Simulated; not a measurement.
# TiSe (P4/nmm): settings compared

One crystal, TiSe, is run at these levels: PBEsol, PBEsol+D3(BJ), PBEsol+D3(BJ)-ATM, PBEsol+D4; tasks: relaxation of cell and atoms.

All numbers are computed with an electronic-structure code; they aren't measurements. Logs are shortened: lines on timing, memory, paths and dates and some standing lists are left out, and cuts for length are marked.

## Step 1: Starting point

The structure is tetragonal, space group P4/nmm (No. 129). Conventional cell: a = 4.178 Å, b = 4.178 Å, c = 5.984 Å, α = 90.00°, β = 90.00°, γ = 90.00°. Se (site symmetry 4mm) has 4 Ti at 2.53 Å as nearest neighbours. Around Ti (site symmetry -4m2) lie 4 Se at 2.53 Å.

The cell comes from a database or a generator and needn't be the stable form of this composition.

## Step 2: Relaxation of cell and atoms, PBEsol

File input.yaml:

```yaml
crystal:
  lattice:
    - [4.178357, 0.0, 0.0]
    - [0.0, 4.178357, 0.0]
    - [0.0, 0.0, 5.984423]
  atoms:
    - { symbol: Se, position: [0.0, 0.5, 0.760556] }
    - { symbol: Se, position: [0.5, 0.0, 0.239444] }
    - { symbol: Ti, position: [0.0, 0.0, 0.0] }
    - { symbol: Ti, position: [0.5, 0.5, 0.0] }
hamiltonian:
  xc: pbesol
  pseudopotentials: { kind: paw }
kpoints:
  mp_grid: { grid: [7, 7, 5] }
scf:
  occupations: { method: fermi_dirac, width: 0.05 }
output:
  forces: true
  stress: true
  eigenvalues: true
relax:
  f_tol: 0.01
  max_steps: 40
  cell: { stress_tol: 0.05 }
```

Potentials or basis: built-in PAW.

Started as:

```bash
dft run input.yaml --threads 2 --pin off --max-ram 5632MiB --backend cpu --events-out ev --progress --plain --runs-dir out
```

The log of the run:

```text
Warning: RAYON_NUM_THREADS=2 ignored (pool sized by the plan → 2); use --threads N
Engine: dft, x86_64-unknown-linux-gnu
Pseudopotentials: kind: paw
Pseudopotential: Se, paw, valence charge 16, recommended cutoff 420 eV (normal), Se.paw
Pseudopotential: Ti, paw, valence charge 12, recommended cutoff 420 eV (normal), Ti.paw
Functional definition: PBEsol
  exchange = pbesol_x
  correlation = pbesol_c
Crystal: 4 atoms, lattice volume = 104.480 Å³
Basis set: ecut = 420 eV, 1989 PW (Γ), exchange–correlation on 60×60×90 points (8 copies of the dense FFT grid, shifted against one another)
Bands: 34, of which v1, the nominal top of the filled ones, is band 28 counted from 1 (27 counted from 0)
Symmetry: 16 space group operations
Space group: P4/nmm (ITA 129), of the structure as read, at distance tolerance 4.7e-5 Å
k-points: 30 of 245
Non-local potential: Se, projectors of the file, l = 0: 2, l = 1: 2, l = 2: 3, l = 3: 1
Non-local potential: Ti, projectors of the file, l = 0: 3, l = 1: 2, l = 2: 3, l = 3: 1
PAW form: soft (Blöchl's): semilocal exchange-correlation on the pseudo side does not see the compensation charge
PAW frozen core: Se, regenerated for the run's functional, and the local potential with it (the file was generated under x = pbe(κ = 0.804, μ = 0.2195149727645171), c = pbe(β = 0.06672455060314922))
PAW frozen core: Ti, regenerated for the run's functional, and the local potential with it (the file was generated under x = pbe(κ = 0.804, μ = 0.2195149727645171), c = pbe(β = 0.06672455060314922))
PAW one-centre angular grid: Se, 590 points (default); XC on 64 Gauss nodes
PAW one-centre angular grid: Ti, 590 points (default); XC on 64 Gauss nodes
Initial density: superposition of atomic densities (neutral atoms: chi_scale 0, normalization atom), corrected by the library's trained network
Initial wavefunctions: pseudopotential atomic-orbital guess
Functional: x = pbesol(κ = 0.804, μ = 0.12345679012345678), c = pbesol(β = 0.046)
SCF iter   1: F=—  HF=-15799.473207 eV  |F-HF|=—  |Δ(HF+E_count)|=         —  Δρ=5.88e-3  dr2=3.25e-2  ethr=1.77e-3  ⟨swp⟩=5.7  Hψ=3920  notcnv=0
preconditioner: auto → LDOS  [metal: Δε(μ)=0.064 eV  Ē_g=6.513 eV  σ=0.050 eV  W_gap=0.28  n_scr=28 (ndim 8)  ℏωp=16.2 eV  f_vac=0.188  D(μ)=3.95/eV (n_scr^D=36)  β→1.0]
SCF iter   2: F=—  HF=-15799.468412 eV  |F-HF|=—  |Δ(HF+E_count)|=   4.79e-3  Δρ=2.72e-3  dr2=6.38e-3  ethr=5.80e-5  ⟨swp⟩=2.1  Hψ=2282  notcnv=0
SCF iter   3: F=—  HF=-15799.466317 eV  |F-HF|=—  |Δ(HF+E_count)|=   2.10e-3  Δρ=8.21e-4  dr2=8.18e-4  ethr=1.14e-5  ⟨swp⟩=2.0  Hψ=2040  notcnv=0
SCF iter   4: F=—  HF=-15799.466139 eV  |F-HF|=—  |Δ(HF+E_count)|=   1.78e-4  Δρ=2.26e-4  dr2=7.03e-5  ethr=1.46e-6  ⟨swp⟩=2.0  Hψ=1314  notcnv=0
SCF iter   5: F=—  HF=-15799.466046 eV  |F-HF|=—  |Δ(HF+E_count)|=   9.35e-5  Δρ=4.84e-5  dr2=3.42e-6  ethr=1.25e-7  ⟨swp⟩=2.0  Hψ=1499  notcnv=0
[... 94 lines left out ...]
SCF converged after 6 iterations
Free energy (F): -15799.538568 eV
Harris-Foulkes:  -15799.538568 eV  (|F-HF|=1.09e-11)
Internal energy: -15799.510631 eV  (E = F + TS)
E sigma→0 (E₀):  -15799.524600 eV
Entropy (-TS):   -0.027937 eV (-6.984 meV/atom)
Fermi energy:    9.630172 eV
--- Per-component energies (eV) ---
  E_band       = -1155.198145
  E_kinetic    = 786.421603
  E_local      = -7434.189365  (includes V_loc(G=0)·N_el)
  E_nonlocal   = -1164.534261
  E_hartree    = 3502.405932
  E_xc         = -401.328290
  E_vxc        = -440.909714  (∫ρ·V_xc dr)
  E_paw        = -5781.883647  (= ΣΔE_a)
  E_vpaw       = 93.202454  (= ΣTr[D̂ρ^β])
  E_aug_tail   = -0.000939  (compensation charges beyond the density's cutoff)
  E_ewald      = -5308.697333
  E_core_change = 2.295669  (= ΣΔE_core)
  E_smearing   = -0.027937  (= −TS)
  E_closure    = -0.000000  (closes the sum)
  Σ components = -15799.538568   (vs F -15799.538568, Δ=0.00e0)
--- Forces (eV/Å), atoms counted from 1 ---
  atom   1  Se     0.00000000     0.00000000     0.00024149
  atom   2  Se     0.00000000     0.00000000    -0.00024149
  atom   3  Ti     0.00000000     0.00000000     0.00000000
  atom   4  Ti     0.00000000     0.00000000     0.00000000
  max |Σ_I F_I| component: 2.71e-20 eV/Å
--- Stress (GPa, compression-positive) ---
       -0.006725       0.000000       0.000000
        0.000000      -0.006725       0.000000
        0.000000       0.000000       0.002589
  P = ⅓ Tr σ = -0.0036 GPa (-0.036 kbar)
--- Band table (eV; the first three rows and the last of 30) ---
  k-point 0: bands = ["-47.2323", "-47.1489", "-38.5562", "-38.5562", "-38.5554", "-38.5554", "-38.5522", "-38.5520", "-38.5479", "-38.5464", "-38.5338", "-38.5335", "-23.8266", "-23.7249", "-23.6833", "-23.6833", "-23.3585", "-23.3585", "-4.6484", "-3.7145", "4.3792", "5.8663", "5.8663", "5.9840", "6.1251", "6.1251", "8.2769", "10.2578", "10.2583", "10.6978", "11.1519", "11.4347", "11.4347", "11.9253"]
  k-point 1: bands = ["-47.2323", "-47.1489", "-38.5561", "-38.5561", "-38.5555", "-38.5555", "-38.5522", "-38.5520", "-38.5479", "-38.5463", "-38.5338", "-38.5335", "-23.8268", "-23.7249", "-23.6833", "-23.6833", "-23.3585", "-23.3585", "-4.5642", "-3.8057", "4.4153", "5.6546", "5.6546", "5.7466", "6.3615", "6.3615", "8.2802", "10.0414", "10.3713", "10.9442", "11.4797", "11.4797", "11.9213", "11.9593"]
  k-point 2: bands = ["-47.2323", "-47.1489", "-38.5559", "-38.5559", "-38.5557", "-38.5557", "-38.5522", "-38.5521", "-38.5480", "-38.5463", "-38.5337", "-38.5336", "-23.8271", "-23.7250", "-23.6833", "-23.6833", "-23.3585", "-23.3585", "-4.3439", "-4.0377", "4.5501", "5.3085", "5.4788", "5.4788", "6.5776", "6.5776", "8.2857", "9.9736", "10.5836", "11.3637", "11.5905", "11.5905", "11.9110", "12.6010"]
  k-point 29: bands = ["-47.1919", "-47.1878", "-38.5557", "-38.5557", "-38.5544", "-38.5544", "-38.5520", "-38.5520", "-38.5475", "-38.5474", "-38.5338", "-38.5337", "-23.7749", "-23.7690", "-23.7494", "-23.7345", "-23.3400", "-23.3235", "-3.8112", "-3.7956", "4.6136", "4.7430", "5.4990", "5.6169", "6.3464", "6.4099", "8.9905", "9.1066", "9.4122", "9.4432", "10.7006", "10.8012", "11.1457", "11.1949"]
--- Relaxed structure (7 steps of the walk, 7 accepted, 1 SCFs on fresh bases) ---
  F+E_penalty+E_count = -15799.53856791 eV   max|allowed force component| = 2.415e-4 eV/Å   (the final SCF, on the basis selected at the relaxed cell)
  cell:  # Å, volume = 90.5952 Å³
    - [4.126855979573623, 5.98002431720017e-34, 0.0]
    - [9.397181069885981e-34, 4.126855979573623, 0.0]
    - [0.0, 0.0, 5.31945027879256]
  atoms:
    - { symbol: Se, position: [-1.3233731407507855e-35, 0.5, 0.7335303368802303] }
    - { symbol: Se, position: [0.5, 9.902792209699758e-37, 0.2664696631197698] }
    - { symbol: Ti, position: [4.951396104849886e-36, 9.902792209699773e-37, 1.206839371390046e-34] }
    - { symbol: Ti, position: [0.5, 0.5, 2.413678742780092e-35] }
```

Wall time 45 s (2 threads of AMD EPYC 7R43 (Zen 3), shared host); peak memory 0.5 GiB.

What came out:

```yaml
Free_energy: -15799.5386 eV
Relaxed_volume: 22.65 Å³/atom
Relaxed_cell: a = 4.127 Å, b = 4.127 Å, c = 5.319 Å, α = 90.00°, β = 90.00°, γ = 90.00°
Space_group_after_relaxing_to_0.05_Å: P4/nmm (No. 129)
Energy_gained_by_relaxing: 18.1 meV/atom
Ionic_steps: 8
Pressure_after_relaxing: 0.0 GPa
Band_gap_on_the_k_mesh: none (metal or under the smearing width)
```

Step by step:
```csv
step,energy change (eV),largest force (eV/Å),volume (Å³)
1,0.0000,0.3442,104.48
2,-0.0438,0.1025,97.48
3,-0.0544,0.0324,96.45
4,-0.0711,0.0256,92.35
5,-0.0726,0.0320,89.28
6,-0.0736,0.0038,90.38
7,-0.0736,0.0002,90.60
8,-0.0725,0.0002,90.60
```

Final structure:
```yaml
crystal:
  lattice:
    - [4.12686, 0.00000, 0.00000]
    - [0.00000, 4.12686, 0.00000]
    - [0.00000, 0.00000, 5.31945]
  atoms:
    - { symbol: Se, position: [0.00000, 0.50000, 0.73353] }
    - { symbol: Se, position: [0.50000, 0.00000, 0.26647] }
    - { symbol: Ti, position: [0.00000, 0.00000, 0.00000] }
    - { symbol: Ti, position: [0.50000, 0.50000, 0.00000] }
```

Levels at points of the mesh, in eV from the Fermi level:
```csv
k point,band 24,band 25,band 26,band 27,band 28,band 29,band 30,band 31,band 32,band 33
"(0.00, 0.00, 0.00)",-3.65,-3.51,-3.51,-1.35,0.63,0.63,1.07,1.52,1.80,1.80
```

Caveat: the plane-wave basis is chosen anew once the cell has moved, so the energies of steps on either side of that aren't comparable; this functional lacks dispersion, which binds the layers, so the pressure and a relaxed spacing across them are unreliable; the PAW data sets come from PBE, with cores solved anew for the run's functional, which leaves a small shift of forces and pressure.

## Step 3: Relaxation of cell and atoms, PBEsol+D3(BJ)

input.yaml: that of step 2 with these lines changed.

```diff
@@ -13,2 +13,3 @@
   pseudopotentials: { kind: paw }
+  dispersion: d3bj
 kpoints:
```

Potentials or basis: built-in PAW.

Started as:

```bash
dft run input.yaml --threads 2 --pin off --max-ram 5632MiB --backend cpu --events-out ev --progress --plain --runs-dir out
```

It took 47 s on 2 threads of AMD EPYC 7R43 (Zen 3), shared host; peak memory 0.49 GiB.

The run converged. Its results:

- Free energy: -15801.2379 eV
- Relaxed volume: 19.72 Å³/atom
- Relaxed cell: a = 4.093 Å, b = 4.093 Å, c = 4.709 Å, α = 90.00°, β = 90.00°, γ = 90.00°
- Space group after relaxing (to 0.05 Å): P4/nmm (No. 129)
- Energy gained by relaxing: 108.0 meV/atom
- Ionic steps: 9
- Pressure after relaxing: 0.0 GPa
- Band gap on the k mesh: none (metal or under the smearing width)

The path:
| step | energy change (eV) | largest force (eV/Å) | volume (Å³) |
| --- | --- | --- | --- |
| 1 | 0.0000 | 0.3228 | 104.48 |
| 2 | -0.2159 | 0.2411 | 92.22 |
| 3 | -0.3093 | 0.1859 | 87.00 |
| 4 | -0.3842 | 0.1275 | 83.16 |
| 5 | -0.4282 | 0.1042 | 79.72 |
| 6 | -0.4321 | 0.1334 | 78.46 |
| 7 | -0.4341 | 0.0138 | 78.84 |
| 8 | -0.4341 | 0.0010 | 78.90 |
| 9 | -0.4322 | 0.0009 | 78.90 |

Final structure:
```xyz
4
Lattice="4.0933 0.0000 0.0000 0.0000 4.0933 0.0000 0.0000 0.0000 4.7088" Properties=species:S:1:pos:R:3 pbc="T T T"
Se    0.0000    2.0466    3.2843
Se    2.0466    0.0000    1.4244
Ti    0.0000    0.0000    0.0000
Ti    2.0466    2.0466    0.0000
```

Levels at points of the mesh, in eV from the Fermi level:
| k point | band 26 | band 27 | band 28 | band 29 | band 30 | band 31 |
| --- | --- | --- | --- | --- | --- | --- |
| (0.00, 0.00, 0.00) | -3.15 | -1.37 | -0.20 | 0.32 | 1.35 | 1.77 |

Caveat: the volume moved by over 15 %; the plane-wave basis is chosen anew once the cell has moved, so the energies of steps on either side of that aren't comparable; the PAW data sets come from PBE, with cores solved anew for the run's functional, which leaves a small shift of forces and pressure.

(Continued in part 2 of 2.)
